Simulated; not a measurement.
# InAs: a line through a two-coordinate scan

One line of a two-coordinate grid on InAs (Fm-3m, No. 225; 2 atoms in the cell): equal normal strain along x, y and z is varied, at amplitude of mode 4 (126 cm⁻¹) = 0.000 Å.

Computed with an electronic-structure code (DFT LDA, scalar-relativistic, plane waves, PAW, unless a step's input says otherwise).

2 further runs of the same task are left out: 2 that didn't finish.

## (1) Starting point

Symmetry: Fm-3m, No. 225, cubic system. Conventional cell: a = 5.602 Å, b = 5.602 Å, c = 5.602 Å, α = 90.00°, β = 90.00°, γ = 90.00°. Around In (site symmetry m-3m) lie 6 As at 2.80 Å. Around As (site symmetry m-3m) lie 6 In at 2.80 Å.

Structure file:

```cif
data_structure
_symmetry_space_group_name_H-M 'P 1'
_symmetry_Int_Tables_number 1
_cell_length_a 3.9613
_cell_length_b 3.9613
_cell_length_c 3.9613
_cell_angle_alpha 60.000
_cell_angle_beta 60.000
_cell_angle_gamma 60.000
_cell_volume 43.96
loop_
_atom_site_label
_atom_site_type_symbol
_atom_site_fract_x
_atom_site_fract_y
_atom_site_fract_z
_atom_site_occupancy
In1 In 0.50000 0.50000 0.50000 1
As1 As 0.00000 0.00000 0.00000 1
```

It goes back to an entry of the Materials Project, which need not be the stable form.

This cell was relaxed beforehand with the same method: volume 21.98 Å³/atom, gap on the mesh none (metal).

## (2) What is varied

The energy is mapped over a normal mode and a strain (zone-centre modes of the cell shown) (x along [1 0 0], y along [0 1 0], z along [0 0 1] of the conventional cell).

- amplitude of mode 4 (126 cm⁻¹), largest displacement in the unstrained cell: 7 values from −0.288 to 0.288 Å
- equal normal strain along x, y and z: 7 values from −2.50 to 2.50 %

Nothing else is relaxed (the pattern is fixed in fractional coordinates). Energies count from the relaxed high-symmetry cell. Points are written as (first, second).

The modes come from a phonon run on the reference cell, made beforehand.

The patterns, per unit of each coordinate (Å):

```
atom      x1     y1     z1
 In1  -0.653  0.000  0.000
 As2   1.000  0.000  0.000
```

## (3) Grid point (0.000 Å, −2.50 %)

Contents of input.yaml:

```yaml
crystal:
  lattice:
    - [0.0, 2.7310624452, 2.7310624452]
    - [2.7310624452, 0.0, 2.7310624452]
    - [2.7310624452, 2.7310624452, 0.0]
  atoms:
    - { symbol: In, position: [0.5, 0.5, 0.5] }
    - { symbol: As, position: [0.0, 0.0, 0.0] }
basis:
  ecutwfc: 420
kpoints:
  mp_grid: { grid: [14, 14, 14] }
hamiltonian:
  xc: lda
  pseudopotentials: { kind: paw, paw: { folder: soft_1 } }
scf:
  occupations: { method: gaussian, width: 0.15 }
output:
  forces: true
  stress: true
  eigenvalues: true
```

Launch:

```console
> dft run input.yaml --threads 1 --pin off --max-ram 2048MiB --backend cpu --events-out ev --progress --plain --runs-dir out
```

Output:

```text
Warning: <dir> the record states the generating functional pbe (its physics header spells it `PBE`), which answers neither for hamiltonian.xc's functional nor for the lda family's — results may be inconsistent (PPs are generated against a specific XC)
Warning: <dir> the record states the generating functional pbe (its physics header spells it `PBE`), which answers neither for hamiltonian.xc's functional nor for the lda family's — results may be inconsistent (PPs are generated against a specific XC)
Warning: RAYON_NUM_THREADS=1 ignored (pool sized by the plan → 1); use --threads N
Engine: dft, aarch64-unknown-linux-gnu
Pseudopotentials: kind: paw
Pseudopotential: In, paw, valence charge 13, recommended cutoff 420 eV (normal), <dir>
Pseudopotential: As, paw, valence charge 15, recommended cutoff 420 eV (normal), <dir>
Functional definition: SPW92
  exchange = slater_x
  correlation = pw_c
Crystal: 2 atoms, lattice volume = 40.740 Å³
Basis set: ecut = 420 eV, 821 PW (Γ)
Bands: 18, of which v1, the nominal top of the filled ones, is band 14 counted from 1 (13 counted from 0)
Symmetry: 48 space group operations
Space group: Fm-3m (ITA 225), of the structure as read, at distance tolerance 3.4e-5 Å
k-points: 104 of 2744
Non-local potential: In, projectors of the file, l = 0: 2, l = 1: 2, l = 2: 2, l = 3: 1
Non-local potential: As, projectors of the file, l = 0: 2, l = 1: 2, l = 2: 3, l = 3: 1
PAW form: soft (Blöchl's): semilocal exchange-correlation on the pseudo side does not see the compensation charge
PAW frozen core: In, regenerated for the run's functional, and the local potential with it (the file was generated under x = pbe(κ = 0.804, μ = 0.2195149727645171), c = pbe(β = 0.06672455060314922))
PAW frozen core: As, regenerated for the run's functional, and the local potential with it (the file was generated under x = pbe(κ = 0.804, μ = 0.2195149727645171), c = pbe(β = 0.06672455060314922))
PAW one-centre angular grid: In, 590 points (default); XC on 64 Gauss nodes
PAW one-centre angular grid: As, 590 points (default); XC on 64 Gauss nodes
Initial density: superposition of atomic densities (chi_scale 0.1, normalization cell, long waves kept (reshape's long-wave potential 0.00 eV rms))
Initial wavefunctions: pseudopotential atomic-orbital guess
Functional: x = slater, c = lda
SCF iter   1: F=—  HF=-10231.031222 eV  |F-HF|=—  |Δ(HF+E_count)|=         —  Δρ=2.44e-2  dr2=1.56e-1  ethr=3.10e-3  ⟨swp⟩=5.3  Hψ=9531  notcnv=0
preconditioner: auto → Kerker (q_TF=auto, 2.563 Å⁻¹)  [metal: Δε(μ)=0.040 eV  Ē_g=15.220 eV  σ=0.150 eV  W_gap=0.15  n_scr=14 (ndim 8)  ℏωp=24.7 eV  f_vac=0.000  D(μ)=0.99/eV (n_scr^D=8)]
SCF iter   2: F=—  HF=-10230.993233 eV  |F-HF|=—  |Δ(HF+E_count)|=   3.80e-2  Δρ=1.53e-2  dr2=5.98e-2  ethr=5.58e-4  ⟨swp⟩=2.0  Hψ=3086  notcnv=0
SCF iter   3: F=—  HF=-10230.979103 eV  |F-HF|=—  |Δ(HF+E_count)|=   1.41e-2  Δρ=2.27e-3  dr2=1.86e-3  ethr=2.14e-4  ⟨swp⟩=2.8  Hψ=3475  notcnv=0
SCF iter   4: F=—  HF=-10230.979225 eV  |F-HF|=—  |Δ(HF+E_count)|=   1.22e-4  Δρ=7.38e-4  dr2=2.22e-4  ethr=6.64e-6  ⟨swp⟩=2.0  Hψ=3213  notcnv=0
SCF iter   5: F=—  HF=-10230.979246 eV  |F-HF|=—  |Δ(HF+E_count)|=   2.10e-5  Δρ=1.53e-4  dr2=1.30e-5  ethr=7.94e-7  ⟨swp⟩=2.7  Hψ=3344  notcnv=0
SCF iter   6: F=—  HF=-10230.979242 eV  |F-HF|=—  |Δ(HF+E_count)|=   4.19e-6  Δρ=7.35e-5  dr2=2.83e-6  ethr=4.64e-8  ⟨swp⟩=2.0  Hψ=3316  notcnv=0
SCF iter   7: F=—  HF=-10230.979239 eV  |F-HF|=—  |Δ(HF+E_count)|=   2.89e-6  Δρ=2.18e-5  dr2=2.63e-7  ethr=1.01e-8  ⟨swp⟩=2.0  Hψ=3330  notcnv=0
SCF iter   8: F=-10230.979239 eV  HF=-10230.979239 eV  |F-HF|=8.70e-9  |Δ(HF+E_count)|=   1.17e-7  Δρ=3.41e-6  dr2=6.82e-9  ethr=3.57e-10  ⟨swp⟩=5.0  Hψ=8733  notcnv=0
SCF 1 converged in 8 iterations: F = -10230.979239 eV  dr2 = 6.82e-9
SCF converged after 8 iterations
Free energy (F): -10230.979239 eV
Harris-Foulkes:  -10230.979239 eV  (|F-HF|=8.70e-9)
Internal energy: -10230.968471 eV  (E = F + TS)
E sigma→0 (E₀):  -10230.973855 eV
Entropy (-TS):   -0.010768 eV (-5.384 meV/atom)
Fermi energy:    11.728070 eV
--- Per-component energies (eV) ---
  E_band       = -211.035762
  E_kinetic    = 321.052020
  E_local      = -2767.014617  (includes V_loc(G=0)·N_el)
  E_nonlocal   = -59.237289
  E_hartree    = 1428.783333
  E_xc         = -214.425613
  E_vxc        = -167.329400  (∫ρ·V_xc dr)
  E_paw        = -6001.156260  (= ΣΔE_a)
  E_vpaw       = -396.073100  (= ΣTr[D̂ρ^β])
  E_aug_tail   = 0.000067  (compensation charges beyond the density's cutoff)
  E_ewald      = -2941.329876
  E_core_change = 2.359764  (= ΣΔE_core)
  E_smearing   = -0.010768  (= −TS)
  E_closure    = 0.000000  (closes the sum)
  Σ components = -10230.979239   (vs F -10230.979239, Δ=0.00e0)
--- Forces (eV/Å), atoms counted from 1 ---
  atom   1  In     0.00000000     0.00000000    -0.00000000
  atom   2  As     0.00000000     0.00000000     0.00000000
  max |Σ_I F_I| component: 4.02e-29 eV/Å
--- Stress (GPa, compression-positive) ---
        6.871732      -0.000000      -0.000000
        0.000000       6.871732       0.000000
       -0.000000      -0.000000       6.871732
  P = ⅓ Tr σ = 6.8717 GPa (68.717 kbar)
--- Band table (eV; the first three rows and the last of 104) ---
  k-point 0: bands = ["-23.6088", "-23.6088", "-23.5979", "-23.5979", "-23.5979", "-2.7304", "-2.7304", "-2.7018", "-2.7018", "-2.7018", "-1.5479", "11.4512", "11.4512", "11.4512", "12.0584", "19.1815", "19.1815", "19.1815"]
  k-point 1: bands = ["-23.6088", "-23.6088", "-23.5978", "-23.5978", "-23.5978", "-2.7342", "-2.7342", "-2.7024", "-2.6982", "-2.6982", "-1.4806", "10.4166", "11.4648", "11.4648", "12.9786", "18.5263", "19.0351", "19.0351"]
  k-point 2: bands = ["-23.6086", "-23.6086", "-23.5977", "-23.5976", "-23.5976", "-2.7465", "-2.7465", "-2.7046", "-2.6863", "-2.6863", "-1.2803", "9.0965", "11.5079", "11.5079", "13.8942", "17.8418", "18.2142", "18.2142"]
  k-point 103: bands = ["-23.6091", "-23.6074", "-23.5973", "-23.5964", "-23.5949", "-3.1021", "-2.7470", "-2.6991", "-2.6547", "-2.5681", "2.0017", "6.4827", "6.9671", "7.5764", "13.9663", "16.7501", "18.0768", "19.6177"]
```

It took 8.2 s on 1 thread of Arm Neoverse N1, shared host; peak memory 0.34 GiB.

Energy on the map's scale: 0.063 eV.

## (4) The run at (0.000 Å, −1.67 %)

input.yaml, as its differences from that of step 3:

```diff
@@ -2,5 +2,5 @@
   lattice:
-    - [0.0, 2.7310624452, 2.7310624452]
-    - [2.7310624452, 0.0, 2.7310624452]
-    - [2.7310624452, 2.7310624452, 0.0]
+    - [0.0, 2.7543114896, 2.7543114896]
+    - [2.7543114896, 0.0, 2.7543114896]
+    - [2.7543114896, 2.7543114896, 0.0]
   atoms:
```

Launch:

```console
> dft run input.yaml --threads 1 --pin off --max-ram 2048MiB --backend cpu --events-out ev --progress --plain --runs-dir out
```

Output:

```text
[... 35 lines left out ...]
SCF 1 converged in 8 iterations: F = -10231.015480 eV  dr2 = 1.32e-8
SCF converged after 8 iterations
Free energy (F): -10231.015480 eV
Harris-Foulkes:  -10231.015480 eV  (|F-HF|=8.65e-9)
Internal energy: -10231.004481 eV  (E = F + TS)
E sigma→0 (E₀):  -10231.009981 eV
Entropy (-TS):   -0.010999 eV (-5.499 meV/atom)
Fermi energy:    11.299912 eV
--- Per-component energies (eV) ---
  E_band       = -221.699300
  E_kinetic    = 320.044208
  E_local      = -2805.385012  (includes V_loc(G=0)·N_el)
  E_nonlocal   = -59.300683
  E_hartree    = 1442.829599
  E_xc         = -213.965932
  E_vxc        = -166.738202  (∫ρ·V_xc dr)
  E_paw        = -6001.084263  (= ΣΔE_a)
  E_vpaw       = -395.975553  (= ΣTr[D̂ρ^β])
  E_aug_tail   = 0.000055  (compensation charges beyond the density's cutoff)
  E_ewald      = -2916.502216
  E_core_change = 2.359764  (= ΣΔE_core)
  E_smearing   = -0.010999  (= −TS)
  E_closure    = -0.000000  (closes the sum)
  Σ components = -10231.015480   (vs F -10231.015480, Δ=0.00e0)
--- Forces (eV/Å), atoms counted from 1 ---
  atom   1  In     0.00000000    -0.00000000    -0.00000000
  atom   2  As     0.00000000    -0.00000000     0.00000000
  max |Σ_I F_I| component: 2.95e-29 eV/Å
--- Stress (GPa, compression-positive) ---
        4.258128       0.000000      -0.000000
        0.000000       4.258128       0.000000
        0.000000       0.000000       4.258128
  P = ⅓ Tr σ = 4.2581 GPa (42.581 kbar)
--- Band table (eV; the first three rows and the last of 104) ---
  k-point 0: bands = ["-24.0166", "-24.0166", "-24.0066", "-24.0066", "-24.0066", "-3.1112", "-3.1112", "-3.0834", "-3.0834", "-3.0834", "-1.7707", "11.0410", "11.0410", "11.0410", "11.4181", "18.7242", "18.7242", "18.7242"]
  k-point 1: bands = ["-24.0165", "-24.0165", "-24.0065", "-24.0065", "-24.0065", "-3.1146", "-3.1146", "-3.0839", "-3.0801", "-3.0801", "-1.7055", "9.9519", "11.0538", "11.0538", "12.3981", "18.0703", "18.5436", "18.5436"]
  k-point 2: bands = ["-24.0164", "-24.0164", "-24.0065", "-24.0063", "-24.0063", "-3.1257", "-3.1257", "-3.0857", "-3.0692", "-3.0692", "-1.5115", "8.6613", "11.0944", "11.0944", "13.3086", "17.3664", "17.7078", "17.7078"]
  k-point 103: bands = ["-24.0168", "-24.0153", "-24.0060", "-24.0053", "-24.0039", "-3.4496", "-3.1255", "-3.0801", "-3.0393", "-2.9602", "1.5970", "6.1386", "6.6862", "7.2792", "13.4543", "16.2190", "17.6327", "19.1336"]
```

Run time: 8.4 s. Hardware: 1 thread of Arm Neoverse N1, shared host; peak memory 0.34 GiB.

That is 0.027 eV from the zero.

## (5) The run at (0.000 Å, −0.83 %)

input.yaml, as its differences from that of step 4:

```diff
@@ -2,5 +2,5 @@
   lattice:
-    - [0.0, 2.7543114896, 2.7543114896]
-    - [2.7543114896, 0.0, 2.7543114896]
-    - [2.7543114896, 2.7543114896, 0.0]
+    - [0.0, 2.777840643, 2.777840643]
+    - [2.777840643, 0.0, 2.777840643]
+    - [2.777840643, 2.777840643, 0.0]
   atoms:
```

Launch:

```console
> dft run input.yaml --threads 1 --pin off --max-ram 2048MiB --backend cpu --events-out ev --progress --plain --runs-dir out
```

Output:

```text
Warning: <dir> the record states the generating functional pbe (its physics header spells it `PBE`), which answers neither for hamiltonian.xc's functional nor for the lda family's — results may be inconsistent (PPs are generated against a specific XC)
Warning: <dir> the record states the generating functional pbe (its physics header spells it `PBE`), which answers neither for hamiltonian.xc's functional nor for the lda family's — results may be inconsistent (PPs are generated against a specific XC)
Warning: RAYON_NUM_THREADS=1 ignored (pool sized by the plan → 1); use --threads N
[... 7 set-up lines as earlier in the session ...]
Crystal: 2 atoms, lattice volume = 42.870 Å³
Basis set: ecut = 420 eV, 869 PW (Γ)
Bands: 18, of which v1, the nominal top of the filled ones, is band 14 counted from 1 (13 counted from 0)
[... 1 set-up line as earlier in the session ...]
Space group: Fm-3m (ITA 225), of the structure as read, at distance tolerance 3.5e-5 Å
k-points: 104 of 2744
[... 10 set-up lines as earlier in the session ...]
SCF iter   1: F=—  HF=-10231.085430 eV  |F-HF|=—  |Δ(HF+E_count)|=         —  Δρ=2.29e-2  dr2=1.42e-1  ethr=3.10e-3  ⟨swp⟩=5.3  Hψ=9513  notcnv=0
preconditioner: auto → Kerker (q_TF=auto, 2.541 Å⁻¹)  [metal: Δε(μ)=0.025 eV  Ē_g=14.963 eV  σ=0.150 eV  W_gap=0.09  n_scr=14 (ndim 8)  ℏωp=24.1 eV  f_vac=0.000  D(μ)=1.02/eV (n_scr^D=8)]
SCF iter   2: F=—  HF=-10231.049534 eV  |F-HF|=—  |Δ(HF+E_count)|=   3.59e-2  Δρ=1.42e-2  dr2=5.47e-2  ethr=5.08e-4  ⟨swp⟩=2.0  Hψ=3079  notcnv=0
SCF iter   3: F=—  HF=-10231.036089 eV  |F-HF|=—  |Δ(HF+E_count)|=   1.34e-2  Δρ=2.09e-3  dr2=1.59e-3  ethr=1.95e-4  ⟨swp⟩=2.7  Hψ=3364  notcnv=0
SCF iter   4: F=—  HF=-10231.036189 eV  |F-HF|=—  |Δ(HF+E_count)|=   1.00e-4  Δρ=7.67e-4  dr2=2.71e-4  ethr=5.67e-6  ⟨swp⟩=2.0  Hψ=2734  notcnv=0
SCF iter   5: F=—  HF=-10231.036170 eV  |F-HF|=—  |Δ(HF+E_count)|=   1.88e-5  Δρ=2.73e-4  dr2=3.96e-5  ethr=9.68e-7  ⟨swp⟩=2.0  Hψ=3320  notcnv=0
SCF iter   6: F=—  HF=-10231.036166 eV  |F-HF|=—  |Δ(HF+E_count)|=   4.46e-6  Δρ=9.40e-5  dr2=5.10e-6  ethr=1.42e-7  ⟨swp⟩=2.0  Hψ=2402  notcnv=0
SCF iter   7: F=—  HF=-10231.036166 eV  |F-HF|=—  |Δ(HF+E_count)|=   6.22e-8  Δρ=1.76e-5  dr2=1.87e-7  ethr=1.82e-8  ⟨swp⟩=2.0  Hψ=3331  notcnv=0
SCF iter   8: F=-10231.036166 eV  HF=-10231.036166 eV  |F-HF|=7.20e-9  |Δ(HF+E_count)|=   3.38e-8  Δρ=2.22e-6  dr2=2.87e-9  ethr=3.57e-10  ⟨swp⟩=4.9  Hψ=8070  notcnv=0
SCF 1 converged in 8 iterations: F = -10231.036166 eV  dr2 = 2.87e-9
SCF converged after 8 iterations
Free energy (F): -10231.036166 eV
Harris-Foulkes:  -10231.036166 eV  (|F-HF|=7.20e-9)
Internal energy: -10231.024864 eV  (E = F + TS)
E sigma→0 (E₀):  -10231.030515 eV
Entropy (-TS):   -0.011302 eV (-5.651 meV/atom)
Fermi energy:    10.881294 eV
--- Per-component energies (eV) ---
  E_band       = -232.165116
  E_kinetic    = 319.074585
  E_local      = -2843.694844  (includes V_loc(G=0)·N_el)
  E_nonlocal   = -59.360209
  E_hartree    = 1456.921088
  E_xc         = -213.523209
  E_vxc        = -166.167258  (∫ρ·V_xc dr)
  E_paw        = -6001.003529  (= ΣΔE_a)
  E_vpaw       = -395.860171  (= ΣTr[D̂ρ^β])
  E_aug_tail   = 0.000048  (compensation charges beyond the density's cutoff)
  E_ewald      = -2891.798557
  E_core_change = 2.359764  (= ΣΔE_core)
  E_smearing   = -0.011302  (= −TS)
  E_closure    = -0.000000  (closes the sum)
  Σ components = -10231.036166   (vs F -10231.036166, Δ=0.00e0)
--- Forces (eV/Å), atoms counted from 1 ---
  atom   1  In     0.00000000     0.00000000    -0.00000000
  atom   2  As     0.00000000     0.00000000     0.00000000
  max |Σ_I F_I| component: 1.30e-29 eV/Å
--- Stress (GPa, compression-positive) ---
        1.934673      -0.000000       0.000000
       -0.000000       1.934673       0.000000
        0.000000      -0.000000       1.934673
  P = ⅓ Tr σ = 1.9347 GPa (19.347 kbar)
--- Band table (eV; the first three rows and the last of 104) ---
  k-point 0: bands = ["-24.4167", "-24.4167", "-24.4076", "-24.4076", "-24.4076", "-3.4856", "-3.4856", "-3.4587", "-3.4587", "-3.4587", "-1.9902", "10.6396", "10.6396", "10.6396", "10.7940", "18.2766", "18.2766", "18.2766"]
  k-point 1: bands = ["-24.4166", "-24.4166", "-24.4076", "-24.4075", "-24.4075", "-3.4886", "-3.4886", "-3.4591", "-3.4557", "-3.4557", "-1.9269", "9.4891", "10.6515", "10.6515", "11.8404", "17.6190", "18.0554", "18.0554"]
  k-point 2: bands = ["-24.4165", "-24.4165", "-24.4075", "-24.4074", "-24.4074", "-3.4986", "-3.4986", "-3.4605", "-3.4457", "-3.4457", "-1.7392", "8.2321", "10.6899", "10.6899", "12.7403", "16.8970", "17.2101", "17.2101"]
  k-point 103: bands = ["-24.4169", "-24.4156", "-24.4071", "-24.4064", "-24.4053", "-3.7931", "-3.4978", "-3.4549", "-3.4175", "-3.3454", "1.2019", "5.8017", "6.4118", "6.9888", "12.9537", "15.6999", "17.1965", "18.6562"]
```

Wall time 8.2 s (1 thread of Arm Neoverse N1, shared host); peak memory 0.34 GiB.

Energy on the map's scale: 0.006 eV.

[end of part 1 of 2]
